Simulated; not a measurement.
# CaZn2P2: relaxation and properties

This session takes CaZn2P2 and sets out to find the equilibrium cell, compute bands, density of states and charges and locate the band edges and the effective masses.

Computed with an electronic-structure code (DFT r2SCAN, scalar-relativistic, plane waves, PAW, unless a step's input says otherwise).

### 1 The starting structure

Symmetry: P-3m1, No. 164, trigonal system. Conventional cell: a = 4.038 Å, b = 4.038 Å, c = 6.836 Å, α = 90.00°, β = 90.00°, γ = 120.00°. Ca (site symmetry -3m) is surrounded by 6 P at 2.93 Å. Zn (site symmetry 3m) is surrounded by 4 P at 2.44 to 2.54 Å. P (site symmetry 3m) is surrounded by 4 Zn at 2.44 to 2.54 Å and 3 Ca at 2.93 Å.

Coordinates:

```
CELL_PARAMETERS angstrom
4.03800 0.00000 0.00000
-2.01900 3.49701 0.00000
0.00000 0.00000 6.83600
ATOMIC_POSITIONS crystal
Ca 0.00000 0.00000 0.00000
Zn 0.33333 0.66667 0.63180
Zn 0.66667 0.33333 0.36820
P 0.33333 0.66667 0.26060
P 0.66667 0.33333 0.73940
```

The structure comes from the Crystallography Open Database.

### 2 Probe: one point at the start

The input, input.yaml:

```yaml
crystal:
  lattice:
    - [4.0379997486, 0.0, 0.0]
    - [-2.0189998743, 3.4970103628, 0.0]
    - [0.0, 0.0, 6.836]
  atoms:
    - { symbol: Ca, position: [0.0, 0.0, 0.0] }
    - { symbol: Zn, position: [0.3333333333, 0.6666666667, 0.6318] }
    - { symbol: Zn, position: [0.6666666667, 0.3333333333, 0.3682] }
    - { symbol: P, position: [0.3333333333, 0.6666666667, 0.2606] }
    - { symbol: P, position: [0.6666666667, 0.3333333333, 0.7394] }
basis:
  ecutwfc: 500
kpoints:
  mp_grid: { grid: [6, 6, 4] }
hamiltonian:
  xc: r2scan
scf:
  occupations: { method: gaussian, width: 0.1 }
output:
  forces: true
  stress: true
  eigenvalues: true
```

The run is started by

```sh
$ dft run input.yaml --threads 1 --pin off --max-ram 2560MiB --backend cpu --events-out ev --progress --plain --runs-dir out
```

Standard output, cut to the lines that bear on the results:

```text
[...]
SCF converged after 8 iterations
Free energy (F): -9995.556507 eV
[...]
E sigma→0 (E₀):  -9995.556507 eV
Fermi energy:    8.778182 eV
[...]
--- Forces (eV/Å), atoms counted from 1 ---
  atom   1  Ca     0.00000000     0.00000000     0.00000000
  atom   2  Zn     0.00000000    -0.00000000     0.02461781
  atom   3  Zn     0.00000000     0.00000000    -0.02461781
  atom   4  P      0.00000000    -0.00000000     0.22535419
  atom   5  P      0.00000000     0.00000000    -0.22535419
[...]
--- Stress (GPa, compression-positive) ---
       -1.398895       0.000000       0.000000
        0.000000      -1.398895      -0.000000
        0.000000       0.000000      -1.302732
  P = ⅓ Tr σ = -1.3668 GPa (-13.668 kbar)
--- Band table (eV; the first three rows and the last of 24) ---
  k-point 0: bands = ["-34.2411", "-14.4397", "-14.3546", "-14.3546", "-4.0488", "-2.7274", "0.5413", "0.5413", "0.6181", "0.6181", "0.8642", "0.8642", "0.8897", "0.9863", "1.1189", "1.1189", "2.7027", "6.8520", "6.8520", "8.0929", "8.1983", "8.1983", "9.5953", "10.4087", "10.8628", "11.2690"]
[...]
```

Wall time 13 s (1 thread of Arm Neoverse V1, shared host); peak memory 0.57 GiB.

Read-out: pressure -1.4 GPa, largest force 0.23 eV/Å, gap on this mesh 1.16 eV. The gap decides the next run's mesh: 12×12×4 points and a smearing of 0.02 eV.

(Continued in part 2 of 4.)
